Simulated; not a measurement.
# C2H9GaO2Si: single points with varied inputs, part 2 of 2

Gaussian basis; the settings change from run to run. The steps go on from the part before.

## (8) PBEsol/cc-pVTZ

Set apart from the defaults: charge +1, multiplicity 2, restricted open-shell orbitals.

in.yaml

```yaml
crystal:
  periodic: [false, false, false]
  atoms:
    - {symbol: C, position_ang: [0.383704, -2.863774, 0.057295]}
    - {symbol: O, position_ang: [0.521122, -1.556390, 0.545288]}
    - {symbol: Ga, position_ang: [0.406103, -0.104715, -0.489711]}
    - {symbol: O, position_ang: [0.098596, -0.364168, -2.231224]}
    - {symbol: C, position_ang: [0.596357, 1.670549, 0.268118]}
    - {symbol: Si, position_ang: [-1.010964, 2.423775, 0.856682]}
    - {symbol: H, position_ang: [-0.539801, -3.007843, -0.520538]}
    - {symbol: H, position_ang: [1.228781, -3.161953, -0.577567]}
    - {symbol: H, position_ang: [0.348829, -3.554035, 0.905527]}
    - {symbol: H, position_ang: [0.028017, -1.285897, -2.487521]}
    - {symbol: H, position_ang: [1.039537, 2.317323, -0.493982]}
    - {symbol: H, position_ang: [1.290370, 1.601583, 1.110249]}
    - {symbol: H, position_ang: [-1.968225, 2.543278, -0.275599]}
    - {symbol: H, position_ang: [-1.630344, 1.563845, 1.900595]}
    - {symbol: H, position_ang: [-0.792054, 3.778411, 1.432398]}
basis:
  gaussian: {orbitals: cc-pVTZ}
total_charge: 1
magnetization: {spin_polarized: false, initial_magnetization: 1}
hamiltonian: {xc: {name: PBEsol}}
output: {forces: true}
```

Started as:

```
> dft run in.yaml --threads 2 --pin off --events-out ev --progress --plain --max-ram 22528MiB --backend cuda --devices 0, --max-vram 18GiB
```

The program printed:

```text
Functional definition: PBEsol
  name "PBEsol"
  cite "Perdew et al., Phys. Rev. Lett. 100, 136406 (2008) doi:10.1103/PhysRevLett.100.136406"
  cite "Perdew, Burke & Ernzerhof, Phys. Rev. Lett. 77, 3865 (1996) doi:10.1103/PhysRevLett.77.3865"
  parent pbesol
  exchange = pbesol_x
  correlation = pbesol_c
1840 factors; their error is unknown
mean field evaluation 1: about -66431.8013 eV, gradient 1.4e2 eV
mean field evaluation 2: about -65975.2085 eV, gradient 3.2e2 eV
mean field evaluation 4: about -66465.9828 eV, gradient 3.3e1 eV
mean field evaluation 8: about -66467.3601 eV, gradient 1.9e1 eV
mean field evaluation 16: about -66468.8242 eV, gradient 1.2e1 eV
mean field evaluation 32: about -66469.4380 eV, gradient 5.0e-4 eV
mean field evaluation 64: about -66469.2168 eV, gradient 6.1e0 eV
mean field evaluation 96: about -66360.7744 eV, gradient 1.5e2 eV
mean field evaluation 128: about -66468.7462 eV, gradient 9.7e0 eV
mean field -66469.43804404 eV, -2442.7067935150 hartree, gradient 3.6e-6 eV, S^2 0.750000; 12 other end points of the search recorded, 0 dependent functions left out
the calculation of the forces begins
reference -66469.43809871 eV, -2442.7067955243 hartree; 41, 40 occupied and 282, 283 virtual orbitals, 1840 factors
Total energy: -66469.43809871 eV, -2442.7067955243 hartree
Atom 0 at     0.383704    -2.863774     0.057295 Å, force    -0.475253     0.330044     0.685107 eV/Å
Atom 1 at     0.521122    -1.556390     0.545288 Å, force    -0.045112    -1.420972     0.505130 eV/Å
Atom 2 at     0.406103    -0.104715    -0.489711 Å, force    -0.156945     1.479947    -0.862321 eV/Å
Atom 3 at     0.098596    -0.364168    -2.231224 Å, force     0.249062     0.628243     0.379309 eV/Å
Atom 4 at     0.596357     1.670549     0.268118 Å, force     0.012371     0.172560     0.295610 eV/Å
Atom 5 at    -1.010964     2.423775     0.856682 Å, force    -0.499113    -0.699304    -0.508911 eV/Å
Atom 6 at    -0.539801    -3.007843    -0.520538 Å, force    -0.161642     0.178316    -0.438092 eV/Å
Atom 7 at     1.228781    -3.161953    -0.577567 Å, force     0.474461    -0.115433    -0.293820 eV/Å
Atom 8 at     0.348829    -3.554035     0.905527 Å, force     0.302547    -0.150435     0.324380 eV/Å
Atom 9 at     0.028017    -1.285897    -2.487521 Å, force    -0.274137    -0.788717    -0.393553 eV/Å
Atom 10 at     1.039537     2.317323    -0.493982 Å, force     0.183668     0.009449    -0.402122 eV/Å
Atom 11 at     1.290370     1.601583     1.110249 Å, force     0.256270    -0.119482     0.232244 eV/Å
Atom 12 at    -1.968225     2.543278    -0.275599 Å, force    -0.063660     0.092498    -0.154027 eV/Å
Atom 13 at    -1.630344     1.563845     1.900595 Å, force    -0.055496    -0.088116     0.342809 eV/Å
Atom 14 at    -0.792054     3.778411     1.432398 Å, force     0.252978     0.491402     0.288255 eV/Å
Dipole moment:     0.096532    -0.487064     0.143214 e Å
```

Run time: 12 s. Hardware: 1 × H100 (card shared with other runs) with 2 threads of AMD EPYC 7R13, shared host; peak host memory 0.91 GiB.

Largest force 1.720 eV/Å.

## (9) SVWN5/def2-mTZVPP

Options: a point charge of 2.00 e beside it.

Changes to in.yaml since step 8:

```diff
@@ -19,6 +19,4 @@
 basis:
-  gaussian: {orbitals: cc-pVTZ}
-total_charge: 1
-magnetization: {spin_polarized: false, initial_magnetization: 1}
-hamiltonian: {xc: {name: PBEsol}}
+  gaussian: {orbitals: def2-mTZVPP, point_charges: [{charge: 2.00, position_ang: [5.206, -0.584, -0.200]}]}
+hamiltonian: {xc: {name: SVWN5}}
 output: {forces: true}
```

Started as:

```
> dft run in.yaml --threads 2 --pin off --events-out ev --progress --plain --max-ram 22528MiB --backend cpu
```

The program printed:

```text
Functional definition: SVWN5
  name "SVWN5"
  cite "Dirac, Proc. Camb. Phil. Soc. 26, 376 (1930) doi:10.1017/S0305004100016108"
  cite "Slater, Phys. Rev. 81, 385 (1951) doi:10.1103/PhysRev.81.385"
  cite "Vosko, Wilk & Nusair, Can. J. Phys. 58, 1200 (1980) doi:10.1139/p80-159"
  exchange = slater_x
  correlation = vwn5_c
1811 factors; their error is unknown
mean field evaluation 1: about -66386.6580 eV, gradient 1.2e2 eV
mean field evaluation 2: about -66300.3371 eV, gradient 2.3e2 eV
mean field evaluation 4: about -66409.7307 eV, gradient 2.4e1 eV
mean field evaluation 8: about -66410.9434 eV, gradient 3.1e-1 eV
mean field evaluation 16: about -66410.9054 eV, gradient 1.7e-3 eV
mean field -66410.90543293 eV, -2440.5557597316 hartree, gradient 1.6e-5 eV, S^2 0.000000; 0 other end points of the search recorded, 0 dependent functions left out
the calculation of the forces begins
reference -66410.90548097 eV, -2440.5557614973 hartree; 41, 41 occupied and 153, 153 virtual orbitals, 1811 factors
Total energy: -66410.90548097 eV, -2440.5557614973 hartree
Atom 0 at     0.383704    -2.863774     0.057295 Å, force    -0.117005     0.080536    -0.010574 eV/Å
Atom 1 at     0.521122    -1.556390     0.545288 Å, force     0.587411     0.306229     0.097266 eV/Å
Atom 2 at     0.406103    -0.104715    -0.489711 Å, force    -0.701486     0.359817    -0.074481 eV/Å
Atom 3 at     0.098596    -0.364168    -2.231224 Å, force     0.513415     0.711683     0.474405 eV/Å
Atom 4 at     0.596357     1.670549     0.268118 Å, force     0.363830    -0.608648    -0.256272 eV/Å
Atom 5 at    -1.010964     2.423775     0.856682 Å, force    -0.660849     0.134273     0.136487 eV/Å
Atom 6 at    -0.539801    -3.007843    -0.520538 Å, force    -0.208282    -0.027267    -0.131088 eV/Å
Atom 7 at     1.228781    -3.161953    -0.577567 Å, force     0.233560    -0.145300    -0.256485 eV/Å
Atom 8 at     0.348829    -3.554035     0.905527 Å, force    -0.043261    -0.196830     0.256172 eV/Å
Atom 9 at     0.028017    -1.285897    -2.487521 Å, force    -0.237615    -0.786201    -0.298055 eV/Å
Atom 10 at     1.039537     2.317323    -0.493982 Å, force     0.071263     0.256842    -0.263843 eV/Å
Atom 11 at     1.290370     1.601583     1.110249 Å, force     0.135837     0.062520     0.381438 eV/Å
Atom 12 at    -1.968225     2.543278    -0.275599 Å, force     0.048625    -0.055474    -0.140710 eV/Å
Atom 13 at    -1.630344     1.563845     1.900595 Å, force     0.072643    -0.139781     0.054371 eV/Å
Atom 14 at    -0.792054     3.778411     1.432398 Å, force     0.206748     0.061629     0.003447 eV/Å
Dipole moment:    -0.556273    -0.006340     0.033341 e Å
```

Wall time 3.3 s (2 threads of AMD EPYC 7R13, shared host).

Largest force 0.998 eV/Å, dipole 2.68 D.

## (10) wB97M-V/def2-TZVPP

This run has relativity set to none.

Changes to in.yaml since step 9:

```diff
@@ -19,4 +19,3 @@
 basis:
-  gaussian: {orbitals: def2-mTZVPP, point_charges: [{charge: 2.00, position_ang: [5.206, -0.584, -0.200]}]}
-hamiltonian: {xc: {name: SVWN5}}
-output: {forces: true}
+  gaussian: {orbitals: def2-TZVPP}
+hamiltonian: {xc: {name: wB97M-V}, pseudopotentials: {relativity: none}}
```

Started as:

```
> dft run in.yaml --threads 2 --pin off --events-out ev --progress --plain --max-ram 22528MiB --backend cuda --devices 0, --max-vram 18GiB
```

The program printed:

```text
Functional definition: wB97M-V
  name "wB97M-V"
  cite "Mardirossian & Head-Gordon, J. Chem. Phys. 144, 214110 (2016) doi:10.1063/1.4952647"
  cite "Becke, J. Chem. Phys. 107, 8554 (1997) doi:10.1063/1.475007"
  cite "Vydrov & Van Voorhis, J. Chem. Phys. 133, 244103 (2010) doi:10.1063/1.3521275"
  # Of w^i u^j: cxij and so on, Table III.
  parameter omega = 0.3/bohr
  parameter cx = 0.15
  parameter cx01 = 1.007
  parameter cx10 = 0.259
  parameter css00 = 0.443
  parameter css04 = -1.437
  parameter css10 = -4.535
  parameter css20 = -3.390
  parameter css43 = 4.278
  parameter cos00 = 1.000
  parameter cos10 = 1.358
  parameter cos20 = 2.924
  parameter cos21 = -8.812
  parameter cos60 = -1.390
  parameter cos61 = 9.142
  parameter b = 6.0
  parameter c = 0.01
  gx(w, u) = 1 - cx + cx01*u + cx10*w
  gss(w, u) = css00 + css04*u^4 + css10*w + css20*w^2 + css43*w^4*u^3
  gos(w, u) = cos00 + cos10*w + (cos20 + cos21*u)*w^2 + (cos60 + cos61*u)*w^6
  exchange = spin_sum(e_x_unif_sr(omega)*gx(b97_w, b97_u_x)) + cx*exact_x_sr(omega) + exact_x_lr(omega)
  correlation = spin_sum(e_c_pw_mod_same_spin*gss(b97_w, b97_u_same))
      + integral(e_c_pw_mod_opposite_spin*gos(b97_w_opposite, b97_u_opposite)) + vv10(b, c)
1887 factors; their error is unknown
452 factors; integrals over basis functions are off by at most 1.0e-5 eV
mean field evaluation 1: about -66558.7418 eV, gradient 7.6e1 eV
mean field evaluation 2: about -66556.9585 eV, gradient 8.8e1 eV
mean field evaluation 4: about -66568.7585 eV, gradient 2.7e0 eV
mean field evaluation 8: about -66568.7853 eV, gradient 1.8e-1 eV
mean field evaluation 16: about -66568.8876 eV, gradient 7.4e-4 eV
mean field -66568.88759938 eV, -2446.3614972645 hartree, gradient 1.9e-5 eV, S^2 0.000000; 0 other end points of the search recorded, 0 dependent functions left out
reference -66568.88766426 eV, -2446.3614996488 hartree; 41, 41 occupied and 299, 299 virtual orbitals, 1887 factors
Total energy: -66568.88766426 eV, -2446.3614996488 hartree
```

Run time: 3.3 s. Hardware: 1 × H100 (card shared with other runs) with 2 threads of AMD EPYC 7R13, shared host; peak host memory 0.95 GiB.

## (11) The runs in one table

```csv
level,charge,multiplicity,geometry,functions,energy (eV),time
B3LYP/aug-cc-pVDZ,0,1,shaken,236,-66571.331,47 s
revPBE/def2-mTZVP,0,1,relaxed,171,-66567.108,2 s
PBE0-DH/def2-mTZVPP,0,1,relaxed,194,-66553.069,23 s
wB97/def2-SVP,0,1,relaxed,151,-66560.683,9 s
LC-wPBE/cc-pVTZ,0,1,shaken,323,-66551.512,2.5 s
PBEsol/def2-TZVPP,0,1,relaxed,340,-66478.078,3 s
PBEsol/cc-pVTZ,1,2,relaxed,323,-66469.438,12 s
SVWN5/def2-mTZVPP,0,1,"relaxed, point charge",194,-66410.905,3.3 s
wB97M-V/def2-TZVPP,0,1,relaxed,340,-66568.888,3.3 s
```

## (12) Summary of results

This closing draws on all 2 parts.

| quantity | value |
| --- | --- |
| runs | 9 |
| quickest | revPBE/def2-mTZVP, 2 s |
| slowest | B3LYP/aug-cc-pVDZ, 47 s |
| spread of total energies, same state and geometry | 90.8 eV |
| dipole, same state and geometry | 0.93 to 1.22 D |

In words: B3LYP/aug-cc-pVDZ took 23 times as long as revPBE/def2-mTZVP. The jobs differ in tasks and options as well as level. Total energies at one charge and spin differ by 91 eV between levels, so only differences within one level mean anything. At the PBE0-D4/def2-TZVP geometry and in the same state, runs without warnings or point charges leave forces up to 0.58 eV/Å (PBEsol/def2-TZVPP), against 8.5 eV/Å where the atoms were moved. At that geometry and state the dipole changes by 30 % between the lowest and highest value.
